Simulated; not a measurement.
# CdTe: energy over the lattice constants a and c, part 2 of 3

Aim: map the energy of CdTe (P6_3mc, No. 186; 4 atoms in the cell) over two coordinates, and find its wells, ridges and stiffness.

DFT PBEsol, scalar-relativistic, plane waves, PAW. The steps go on from the part before.

## 4. The zero of the map

input.yaml reads:

```yaml
crystal:
  lattice:
    - [4.5847289034, 0.0, 0.0]
    - [-2.2923644517, 3.9704916998, 0.0]
    - [0.0, 0.0, 7.5193167172]
  atoms:
    - { symbol: Cd, position: [0.3333333333, 0.6666666667, 0.000282962] }
    - { symbol: Cd, position: [0.6666666667, 0.3333333333, 0.500282962] }
    - { symbol: Te, position: [0.3333333333, 0.6666666667, 0.374717038] }
    - { symbol: Te, position: [0.6666666667, 0.3333333333, 0.874717038] }
basis:
  ecutwfc: 420
kpoints:
  mp_grid: { grid: [9, 9, 4] }
hamiltonian:
  xc: pbesol
  pseudopotentials: { kind: paw, paw: { folder: soft_1 } }
scf:
  occupations: { method: gaussian, width: 0.05 }
output:
  forces: true
  stress: true
  eigenvalues: true
  write_density: true
  write_potential: true
  elf: true
  volumetric_format: npy
```

On the command line:

```console
dft run input.yaml --threads 1 --pin off --max-ram 2048MiB --backend cpu --events-out ev --progress --plain --runs-dir out
```

The log of the run, cut to the lines that bear on the results:

```text
Warning: <dir> the record states the generating functional pbe (its physics header spells it `PBE`), which answers neither for hamiltonian.xc's functional nor for the pbesol family's — results may be inconsistent (PPs are generated against a specific XC)
[...]
Warning: RAYON_NUM_THREADS=1 ignored (pool sized by the plan → 1); use --threads N
[...]
Pseudopotentials: kind: paw
Pseudopotential: Cd, paw, valence charge 20, recommended cutoff 420 eV (normal), <dir>
Pseudopotential: Te, paw, valence charge 16, recommended cutoff 420 eV (normal), <dir>
Functional definition: PBEsol
[...]
SCF converged after 8 iterations
Free energy (F): -30172.983688 eV
[...]
E sigma→0 (E₀):  -30172.983688 eV
Fermi energy:    7.593057 eV
[...]
--- Forces (eV/Å), atoms counted from 1 ---
  atom   1  Cd    -0.00000000    -0.00000000     0.00035462
  atom   2  Cd     0.00000000     0.00000000     0.00035462
  atom   3  Te     0.00000000    -0.00000000    -0.00035606
  atom   4  Te     0.00000000     0.00000000    -0.00035606
[...]
--- Stress (GPa, compression-positive) ---
       -0.045827       0.000000       0.000000
        0.000000      -0.045827       0.000000
        0.000000       0.000000      -0.049557
  P = ⅓ Tr σ = -0.0471 GPa (-0.471 kbar)
--- Band table (eV; the first three rows and the last of 36) ---
[...]
```

Wall time 53 s (1 thread of Arm Neoverse N1, shared host); peak memory 0.42 GiB.

Density in a lattice plane of the grid's cell (edges 4.58 and 7.52 Å, at 0.333 of the third edge), which holds Cd and Te.

Ten even steps from ' ' (0.02 e/Å³) to '@' (23.83 e/Å³):
```
                  ....      
                ::**++..    
                ::++++..    
                  ....      
                            
                            
                            
                  ..        
                ::++==..    
              ..==@@%%--    
                ::++==..    
                  ..        
                            
                            
                            
                            
                            
                            
                            
                            
```
Columns run along the first of these edges and rows up along the second, over one cell in 14 and 20 even steps from the bottom left corner. Atoms in the plane (fractional): Cd at (0.67, 0.50), Te at (0.67, 0.87).

ELF in the same plane.

Values, 12 rows by 8 columns:
```
0.49 0.16 0.21 0.62 0.42 0.06 0.13 0.55
0.54 0.12 0.21 0.63 0.41 0.06 0.13 0.53
0.33 0.04 0.09 0.48 0.63 0.53 0.56 0.64
0.10 0.02 0.03 0.16 0.29 0.29 0.29 0.27
0.14 0.14 0.14 0.16 0.25 0.39 0.35 0.20
0.27 0.51 0.46 0.21 0.34 0.90 0.71 0.26
0.49 0.64 0.63 0.35 0.23 0.39 0.35 0.19
0.54 0.62 0.61 0.43 0.18 0.19 0.18 0.22
0.33 0.49 0.46 0.25 0.08 0.05 0.06 0.11
0.10 0.17 0.16 0.07 0.03 0.04 0.03 0.04
0.14 0.16 0.15 0.17 0.36 0.49 0.47 0.28
0.27 0.17 0.18 0.43 0.64 0.50 0.53 0.66
```
Columns run along the first of these edges and rows up along the second, over one cell in 8 and 12 even steps from the bottom left corner. Atoms in the plane (fractional): Cd at (0.67, 0.50), Te at (0.67, 0.87).

Both are smooth fields of the valence electrons: close to the nuclei they are not physical.

Outside the cores ELF peaks at 0.67 beside Te, off the lines to its neighbours, 1.3 Å from Te; 0.67 on the Te–Cd line, 1.3 Å from Te.

## 5. Setting up the map

The energy is mapped over the lattice constants a and c of the conventional cell.

- lattice constant a (and b): 5 values from 4.356 to 4.814 Å
- lattice constant c: 5 values from 6.92 to 8.12 Å

Nothing else is relaxed (fractional coordinates fixed). Energies count from the relaxed crystal. Points are written as (first, second).

Of the runs on the grid, 8 are shown in the steps below; the others differ only in the two coordinates.

## 6. Point (4.356 Å, 6.92 Å)

Changes to input.yaml since step 4:

```diff
@@ -2,5 +2,5 @@
   lattice:
-    - [4.5847289034, 0.0, 0.0]
-    - [-2.2923644517, 3.9704916998, 0.0]
-    - [0.0, 0.0, 7.5193167172]
+    - [4.3555, 0.0, 0.0]
+    - [-2.17775, 3.7719736462, 0.0]
+    - [0.0, 0.0, 6.9178]
   atoms:
@@ -23,5 +23 @@
   eigenvalues: true
-  write_density: true
-  write_potential: true
-  elf: true
-  volumetric_format: npy
```

On the command line:

```console
dft run input.yaml --threads 1 --pin off --max-ram 2048MiB --backend cpu --events-out ev --progress --plain --runs-dir out
```

The log of the run, cut to the lines that bear on the results:

```text
Warning: <dir> the record states the generating functional pbe (its physics header spells it `PBE`), which answers neither for hamiltonian.xc's functional nor for the pbesol family's — results may be inconsistent (PPs are generated against a specific XC)
[...]
Warning: RAYON_NUM_THREADS=1 ignored (pool sized by the plan → 1); use --threads N
[...]
[... 4 set-up lines as earlier in the session ...]
[...]
SCF converged after 8 iterations
Free energy (F): -30172.230372 eV
[...]
E sigma→0 (E₀):  -30172.230372 eV
Fermi energy:    10.803825 eV
[...]
--- Forces (eV/Å), atoms counted from 1 ---
  atom   1  Cd    -0.00000000    -0.00000000    -0.50257197
  atom   2  Cd     0.00000000     0.00000000    -0.50257197
  atom   3  Te     0.00000000    -0.00000000     0.50256576
  atom   4  Te     0.00000000     0.00000000     0.50256576
[...]
--- Stress (GPa, compression-positive) ---
       10.190905       0.000000      -0.000000
        0.000000      10.190905       0.000000
       -0.000000       0.000000      15.550503
  P = ⅓ Tr σ = 11.9774 GPa (119.774 kbar)
--- Band table (eV; the first three rows and the last of 36) ---
[...]
```

Wall time 32 s (1 thread of Arm Neoverse N1, shared host); peak memory 0.39 GiB.

That is 188 meV/atom from the zero.

## 7. Grid point (4.814 Å, 7.52 Å)

Changes to input.yaml since step 6:

```diff
@@ -2,5 +2,5 @@
   lattice:
-    - [4.3555, 0.0, 0.0]
-    - [-2.17775, 3.7719736462, 0.0]
-    - [0.0, 0.0, 6.9178]
+    - [4.814, 0.0, 0.0]
+    - [-2.407, 4.1690462938, 0.0]
+    - [0.0, 0.0, 7.5193167172]
   atoms:
```

On the command line:

```console
dft run input.yaml --threads 1 --pin off --max-ram 2048MiB --backend cpu --events-out ev --progress --plain --runs-dir out
```

The log of the run, cut to the lines that bear on the results:

```text
Warning: <dir> the record states the generating functional pbe (its physics header spells it `PBE`), which answers neither for hamiltonian.xc's functional nor for the pbesol family's — results may be inconsistent (PPs are generated against a specific XC)
[...]
Warning: RAYON_NUM_THREADS=1 ignored (pool sized by the plan → 1); use --threads N
[...]
[... 4 set-up lines as earlier in the session ...]
[...]
SCF converged after 8 iterations
Free energy (F): -30172.788866 eV
[...]
E sigma→0 (E₀):  -30172.788866 eV
Fermi energy:    6.156726 eV
[...]
--- Forces (eV/Å), atoms counted from 1 ---
  atom   1  Cd    -0.00000000    -0.00000000    -0.22029282
  atom   2  Cd     0.00000000     0.00000000    -0.22029282
  atom   3  Te    -0.00000000    -0.00000000     0.22026950
  atom   4  Te     0.00000000     0.00000000     0.22026950
[...]
--- Stress (GPa, compression-positive) ---
       -3.930054       0.000000       0.000000
        0.000000      -3.930054       0.000000
        0.000000       0.000000      -1.285260
  P = ⅓ Tr σ = -3.0485 GPa (-30.485 kbar)
--- Band table (eV; the first three rows and the last of 36) ---
[...]
```

It took 35 s on 1 thread of Arm Neoverse N1, shared host; peak memory 0.45 GiB.

On the map this point reads 49 meV/atom.

## 8. The run at (4.585 Å, 6.92 Å)

Changes to input.yaml since step 7:

```diff
@@ -2,5 +2,5 @@
   lattice:
-    - [4.814, 0.0, 0.0]
-    - [-2.407, 4.1690462938, 0.0]
-    - [0.0, 0.0, 7.5193167172]
+    - [4.5847289034, 0.0, 0.0]
+    - [-2.2923644517, 3.9704916998, 0.0]
+    - [0.0, 0.0, 6.9178]
   atoms:
@@ -23 +23,5 @@
   eigenvalues: true
+  write_density: true
+  write_potential: true
+  elf: true
+  volumetric_format: npy
```

On the command line:

```console
dft run input.yaml --threads 1 --pin off --max-ram 2048MiB --backend cpu --events-out ev --progress --plain --runs-dir out
```

The log of the run, cut to the lines that bear on the results:

```text
[...]
SCF converged after 8 iterations
Free energy (F): -30172.641914 eV
[...]
E sigma→0 (E₀):  -30172.641914 eV
Fermi energy:    8.975410 eV
[...]
--- Forces (eV/Å), atoms counted from 1 ---
  atom   1  Cd     0.00000000    -0.00000000    -1.06528772
  atom   2  Cd     0.00000000     0.00000000    -1.06528772
  atom   3  Te    -0.00000000    -0.00000000     1.06528015
  atom   4  Te    -0.00000000     0.00000000     1.06528015
[...]
--- Stress (GPa, compression-positive) ---
        1.495695       0.000000       0.000000
       -0.000000       1.495695       0.000000
        0.000000       0.000000      11.694577
  P = ⅓ Tr σ = 4.8953 GPa (48.953 kbar)
--- Band table (eV; the first three rows and the last of 36) ---
[...]
```

Run time: 48 s. Hardware: 1 thread of Arm Neoverse N1, shared host; peak memory 0.41 GiB.

Density in a lattice plane of the grid's cell (edges 4.58 and 6.92 Å, at 0.333 of the third edge), which holds Cd and Te.

Ten even steps from '0' (0.02 e/Å³) to '9' (23.03 e/Å³):
```
0000000000221000
0000000002563100
0000000002563100
0000000000121000
0000000000000000
0000000000000000
0000000000000000
0000000000110000
0000000002563100
0000000014895100
0000000002563100
0000000000110000
0000000000000000
0000000000000000
0000000000000000
0000000000000000
0000000000000000
0000000000000000
0000000000000000
0000000000000000
```
Columns run along the first of these edges and rows up along the second, over one cell in 16 and 20 even steps from the bottom left corner. Atoms in the plane (fractional): Cd at (0.67, 0.50), Te at (0.67, 0.87).

ELF in the same plane.

Ten even steps from '0' (0.02) to '9' (0.94):
```
4211135653112466
5211246631000356
5211246531000356
5200146643112456
3100024665445665
1000012455555543
0000001222222221
1000011122333211
1233221234775321
2455432235997421
4666642124775322
5666653123333212
5666654212222123
5566553211111113
3455432100000012
1233211000000000
0111110000110000
1111111134444321
1111112466666653
2111124665445665
```
Columns run along the first of these edges and rows up along the second, over one cell in 16 and 20 even steps from the bottom left corner. Atoms in the plane (fractional): Cd at (0.67, 0.50), Te at (0.67, 0.87).

Both are smooth fields of the valence electrons: close to the nuclei they are not physical.

Outside the cores ELF peaks at 0.67 beside Te, off the lines to its neighbours, 1.3 Å from Te.

On the map this point reads 85 meV/atom.

## 9. Variant: occupations.method fermi_dirac, occupations.width 0.3, ecutwfc left out

Changes to input.yaml since step 8:

```diff
@@ -10,4 +10,2 @@
     - { symbol: Te, position: [0.6666666667, 0.3333333333, 0.874717038] }
-basis:
-  ecutwfc: 420
 kpoints:
@@ -18,10 +16,6 @@
 scf:
-  occupations: { method: gaussian, width: 0.05 }
+  occupations: { method: fermi_dirac, width: 0.3 }
 output:
   forces: true
+  eigenvalues: true
   stress: true
-  eigenvalues: true
-  write_density: true
-  write_potential: true
-  elf: true
-  volumetric_format: npy
```

On the command line:

```console
dft run input.yaml --threads 1 --pin off --max-ram 2048MiB --backend cpu --events-out ev --progress --plain --runs-dir out
```

The log of the run, cut to the lines that bear on the results:

```text
Warning: <dir> the record states the generating functional pbe (its physics header spells it `PBE`), which answers neither for hamiltonian.xc's functional nor for the pbesol family's — results may be inconsistent (PPs are generated against a specific XC)
[...]
Warning: RAYON_NUM_THREADS=1 ignored (pool sized by the plan → 1); use --threads N
band count auto-derived: 48 (N_el = 72.0; filled up to band 36; 44 by the electrons, moments and atoms)
[...]
[... 2 set-up lines as earlier in the session ...]
[...]
E sigma→0 (E₀):  -30172.622888 eV
Entropy (-TS):   -0.063383 eV (-15.846 meV/atom)
Fermi energy:    9.258031 eV
[...]
--- Forces (eV/Å), atoms counted from 1 ---
  atom   1  Cd    -0.00000000    -0.00000000    -1.07197763
  atom   2  Cd     0.00000000     0.00000000    -1.07197763
  atom   3  Te     0.00000000    -0.00000000     1.07195853
  atom   4  Te     0.00000000     0.00000000     1.07195853
[...]
--- Stress (GPa, compression-positive) ---
        1.582156       0.000000       0.000000
        0.000000       1.582156      -0.000000
        0.000000      -0.000000      11.654362
  P = ⅓ Tr σ = 4.9396 GPa (49.396 kbar)
--- Band table (eV; the first three rows and the last of 36) ---
[...]
```

It took 39 s on 1 thread of Arm Neoverse N1, shared host; peak memory 0.42 GiB.

| run | ending | energy change | pressure (GPa) | gap (eV) | force (eV/Å) | cycles | time |
| --- | --- | --- | --- | --- | --- | --- | --- |
| step 8 | converged | 0 | 4.9 | 0.95 | 1.07 | 8 | 48 s |
| variant | converged | +4.8 meV/atom (σ→0) | 4.9 | 0.96 | 1.07 | 8 | 39 s |

Changing the smearing moves the energy by +4.8 meV/atom (σ→0 values). These settings are too coarse to quote as the system's properties.

## 10. The run at (4.356 Å, 7.52 Å)

Changes to input.yaml since step 8:

```diff
@@ -2,5 +2,5 @@
   lattice:
-    - [4.5847289034, 0.0, 0.0]
-    - [-2.2923644517, 3.9704916998, 0.0]
-    - [0.0, 0.0, 6.9178]
+    - [4.3555, 0.0, 0.0]
+    - [-2.17775, 3.7719736462, 0.0]
+    - [0.0, 0.0, 7.5193167172]
   atoms:
@@ -23,5 +23 @@
   eigenvalues: true
-  write_density: true
-  write_potential: true
-  elf: true
-  volumetric_format: npy
```

On the command line:

```console
dft run input.yaml --threads 1 --pin off --max-ram 2048MiB --backend cpu --events-out ev --progress --plain --runs-dir out
```

The log of the run, cut to the lines that bear on the results:

```text
[...]
SCF converged after 8 iterations
Free energy (F): -30172.714011 eV
[...]
E sigma→0 (E₀):  -30172.714011 eV
Fermi energy:    9.298968 eV
[...]
--- Forces (eV/Å), atoms counted from 1 ---
  atom   1  Cd     0.00000000    -0.00000000     0.51068651
  atom   2  Cd     0.00000000     0.00000000     0.51068651
  atom   3  Te     0.00000000    -0.00000000    -0.51067433
  atom   4  Te    -0.00000000     0.00000000    -0.51067433
[...]
--- Stress (GPa, compression-positive) ---
        7.322964       0.000000       0.000000
        0.000000       7.322964       0.000000
        0.000000       0.000000       2.012582
  P = ⅓ Tr σ = 5.5528 GPa (55.528 kbar)
--- Band table (eV; the first three rows and the last of 36) ---
[...]
```

It took 38 s on 1 thread of Arm Neoverse N1, shared host; peak memory 0.41 GiB.

On the map this point reads 67 meV/atom.

## 11. Point (4.814 Å, 6.92 Å)

Changes to input.yaml since step 10:

```diff
@@ -2,5 +2,5 @@
   lattice:
-    - [4.3555, 0.0, 0.0]
-    - [-2.17775, 3.7719736462, 0.0]
-    - [0.0, 0.0, 7.5193167172]
+    - [4.814, 0.0, 0.0]
+    - [-2.407, 4.1690462938, 0.0]
+    - [0.0, 0.0, 6.9178]
   atoms:
```

On the command line:

```console
dft run input.yaml --threads 1 --pin off --max-ram 2048MiB --backend cpu --events-out ev --progress --plain --runs-dir out
```

The log of the run, cut to the lines that bear on the results:

```text
Warning: <dir> the record states the generating functional pbe (its physics header spells it `PBE`), which answers neither for hamiltonian.xc's functional nor for the pbesol family's — results may be inconsistent (PPs are generated against a specific XC)
[...]
Warning: RAYON_NUM_THREADS=1 ignored (pool sized by the plan → 1); use --threads N
[...]
[... 4 set-up lines as earlier in the session ...]
[...]
SCF converged after 8 iterations
Free energy (F): -30172.554569 eV
[...]
E sigma→0 (E₀):  -30172.554569 eV
Fermi energy:    7.381262 eV
[...]
--- Forces (eV/Å), atoms counted from 1 ---
  atom   1  Cd    -0.00000000    -0.00000000    -1.32650530
  atom   2  Cd     0.00000000     0.00000000    -1.32650530
  atom   3  Te    -0.00000000    -0.00000000     1.32649475
  atom   4  Te     0.00000000     0.00000000     1.32649475
[...]
--- Stress (GPa, compression-positive) ---
       -3.112820       0.000000       0.000000
        0.000000      -3.112820      -0.000000
        0.000000      -0.000000       8.941970
  P = ⅓ Tr σ = 0.9054 GPa (9.054 kbar)
--- Band table (eV; the first three rows and the last of 36) ---
[...]
```

Wall time 40 s (1 thread of Arm Neoverse N1, shared host); peak memory 0.43 GiB.

That is 107 meV/atom from the zero.

## 12. Point (4.699 Å, 7.52 Å)

Changes to input.yaml since step 11:

```diff
@@ -2,5 +2,5 @@
   lattice:
-    - [4.814, 0.0, 0.0]
-    - [-2.407, 4.1690462938, 0.0]
-    - [0.0, 0.0, 6.9178]
+    - [4.6993, 0.0, 0.0]
+    - [-2.34965, 4.06971318, 0.0]
+    - [0.0, 0.0, 7.5193167172]
   atoms:
```

On the command line:

```console
dft run input.yaml --threads 1 --pin off --max-ram 2048MiB --backend cpu --events-out ev --progress --plain --runs-dir out
```

The log of the run, cut to the lines that bear on the results:

```text
[...]
SCF converged after 8 iterations
Free energy (F): -30172.929692 eV
[...]
E sigma→0 (E₀):  -30172.929692 eV
Fermi energy:    6.839288 eV
[...]
--- Forces (eV/Å), atoms counted from 1 ---
  atom   1  Cd     0.00000000    -0.00000000    -0.13730653
  atom   2  Cd     0.00000000     0.00000000    -0.13730653
  atom   3  Te    -0.00000000    -0.00000000     0.13729202
  atom   4  Te     0.00000000     0.00000000     0.13729202
[...]
--- Stress (GPa, compression-positive) ---
       -2.318094       0.000000       0.000000
       -0.000000      -2.318094      -0.000000
        0.000000       0.000000      -0.741481
  P = ⅓ Tr σ = -1.7926 GPa (-17.926 kbar)
--- Band table (eV; the first three rows and the last of 36) ---
[...]
```

It took 41 s on 1 thread of Arm Neoverse N1, shared host; peak memory 0.43 GiB.

On the map this point reads 13 meV/atom.

## 13. The run at (4.470 Å, 6.92 Å)

Changes to input.yaml since step 12:

```diff
@@ -2,5 +2,5 @@
   lattice:
-    - [4.6993, 0.0, 0.0]
-    - [-2.34965, 4.06971318, 0.0]
-    - [0.0, 0.0, 7.5193167172]
+    - [4.4701, 0.0, 0.0]
+    - [-2.23505, 3.8712201575, 0.0]
+    - [0.0, 0.0, 6.9178]
   atoms:
@@ -23 +23,5 @@
   eigenvalues: true
+  write_density: true
+  write_potential: true
+  elf: true
+  volumetric_format: npy
```

On the command line:

```console
dft run input.yaml --threads 1 --pin off --max-ram 2048MiB --backend cpu --events-out ev --progress --plain --runs-dir out
```

The log of the run, cut to the lines that bear on the results:

```text
[...]
SCF converged after 8 iterations
Free energy (F): -30172.516160 eV
[...]
E sigma→0 (E₀):  -30172.516160 eV
Fermi energy:    9.859590 eV
[...]
--- Forces (eV/Å), atoms counted from 1 ---
  atom   1  Cd    -0.00000000     0.00000000    -0.83190432
  atom   2  Cd    -0.00000000    -0.00000000    -0.83190432
  atom   3  Te     0.00000000     0.00000000     0.83189837
  atom   4  Te     0.00000000    -0.00000000     0.83189837
[...]
--- Stress (GPa, compression-positive) ---
        5.190366       0.000000       0.000000
        0.000000       5.190366      -0.000000
        0.000000      -0.000000      13.446394
  P = ⅓ Tr σ = 7.9424 GPa (79.424 kbar)
--- Band table (eV; the first three rows and the last of 36) ---
[...]
```

Run time: 45 s. Hardware: 1 thread of Arm Neoverse N1, shared host; peak memory 0.4 GiB.

Density in a lattice plane of the grid's cell (edges 4.47 and 6.92 Å, at 0.333 of the third edge), which holds Cd and Te.

Ten even steps from '0' (0.02 e/Å³) to '9' (23.14 e/Å³):
```
0000000000221000
0000000002563100
0000000002563100
0000000000121000
0000000000000000
0000000000000000
0000000000000000
0000000000110000
0000000002563100
0000000014895200
0000000002563100
0000000000110000
0000000000000000
0000000000000000
0000000000000000
0000000000000000
0000000000000000
0000000000000000
0000000000000000
0000000000000000
```
Columns run along the first of these edges and rows up along the second, over one cell in 16 and 20 even steps from the bottom left corner. Atoms in the plane (fractional): Cd at (0.67, 0.50), Te at (0.67, 0.87).

ELF in the same plane.

Values, 12 rows by 8 columns:
```
0.49 0.17 0.22 0.61 0.39 0.05 0.11 0.53
0.54 0.14 0.23 0.62 0.39 0.05 0.11 0.50
0.34 0.05 0.10 0.49 0.59 0.47 0.50 0.62
0.12 0.03 0.04 0.19 0.31 0.30 0.31 0.30
0.16 0.18 0.17 0.18 0.27 0.43 0.37 0.22
0.29 0.53 0.48 0.22 0.35 0.89 0.71 0.26
0.49 0.63 0.62 0.34 0.25 0.44 0.38 0.20
0.54 0.61 0.60 0.44 0.19 0.22 0.20 0.22
0.34 0.50 0.47 0.26 0.10 0.08 0.08 0.13
0.12 0.21 0.18 0.09 0.05 0.06 0.06 0.05
0.16 0.18 0.17 0.19 0.42 0.56 0.54 0.33
0.29 0.18 0.19 0.45 0.61 0.47 0.50 0.65
```
Columns run along the first of these edges and rows up along the second, over one cell in 8 and 12 even steps from the bottom left corner. Atoms in the plane (fractional): Cd at (0.67, 0.50), Te at (0.67, 0.87).

Both are smooth fields of the valence electrons: close to the nuclei they are not physical.

Maxima of ELF outside the ion cores: 0.66 beside Te, off the lines to its neighbours, 1.3 Å from Te.

Energy on the map's scale: 117 meV/atom.

[end of part 2 of 3]
